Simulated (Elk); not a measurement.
# CoO under changes of volume

One of the cells (9.878 Å³/atom); the others are scaled copies at fixed shape and fractional positions:

```
Co O
1.0
     0.00000    2.14562    2.14562
     2.14562    0.00000    2.14562
     2.14562    2.14562    0.00000
Co O
1 1
Cartesian
  0.0000 0.0000 0.0000
  2.1456 2.1456 2.1456
```

* Program: Elk 11.2.3 (patched build)
* Functional: PBEsol
* Potentials or basis: APW+lo converged
* rgkmax: 10
* k mesh: 11 × 11 × 11
* Occupations: fermi-dirac, width 0.05 eV
* Spin: collinear spin, ferromagnetic start
* Seed fields in the spheres: [2.0, 0.0] a.u.

```tsv
volume (Å³/atom)	energy over the lowest point (meV/atom)	moment (μB per cell)
9.103	0.00	2.80
9.297	3.29	2.85
9.490	11.00	2.91
9.878	37.48	2.98
10.071	55.93	2.99
10.265	?	?
```

What does the run at 10.265 Å³/atom give?

Energy over the lowest point 77.55 meV/atom; moment 2.99 μB per cell.

Worked out: A Birch-Murnaghan fit of order 3 (a polynomial in V^(-2/3)) to the other rows has its minimum at 9.05 Å³/atom, just outside them, with B0 = V·E''(V) = 178 GPa (rough, since the energies scatter). It gives 77.51 meV/atom at 10.265 Å³/atom, against the run's 77.55. 

Energies are extrapolated to zero smearing.

Caveats: no other magnetic states were tried; a cell with one magnetic atom can't hold antiferromagnetic order, which such compounds often take; some core charge leaks from the spheres.

Run times: 6 timed runs behind this (PBEsol equation of state; inputs of 2 atoms) needed 2.6 to 3 min of wall time each (median 2.7 min), on 4 threads of Arm Neoverse N1. Launch command: `OMP_NUM_THREADS=4 elk`. The hosts were shared with other jobs.
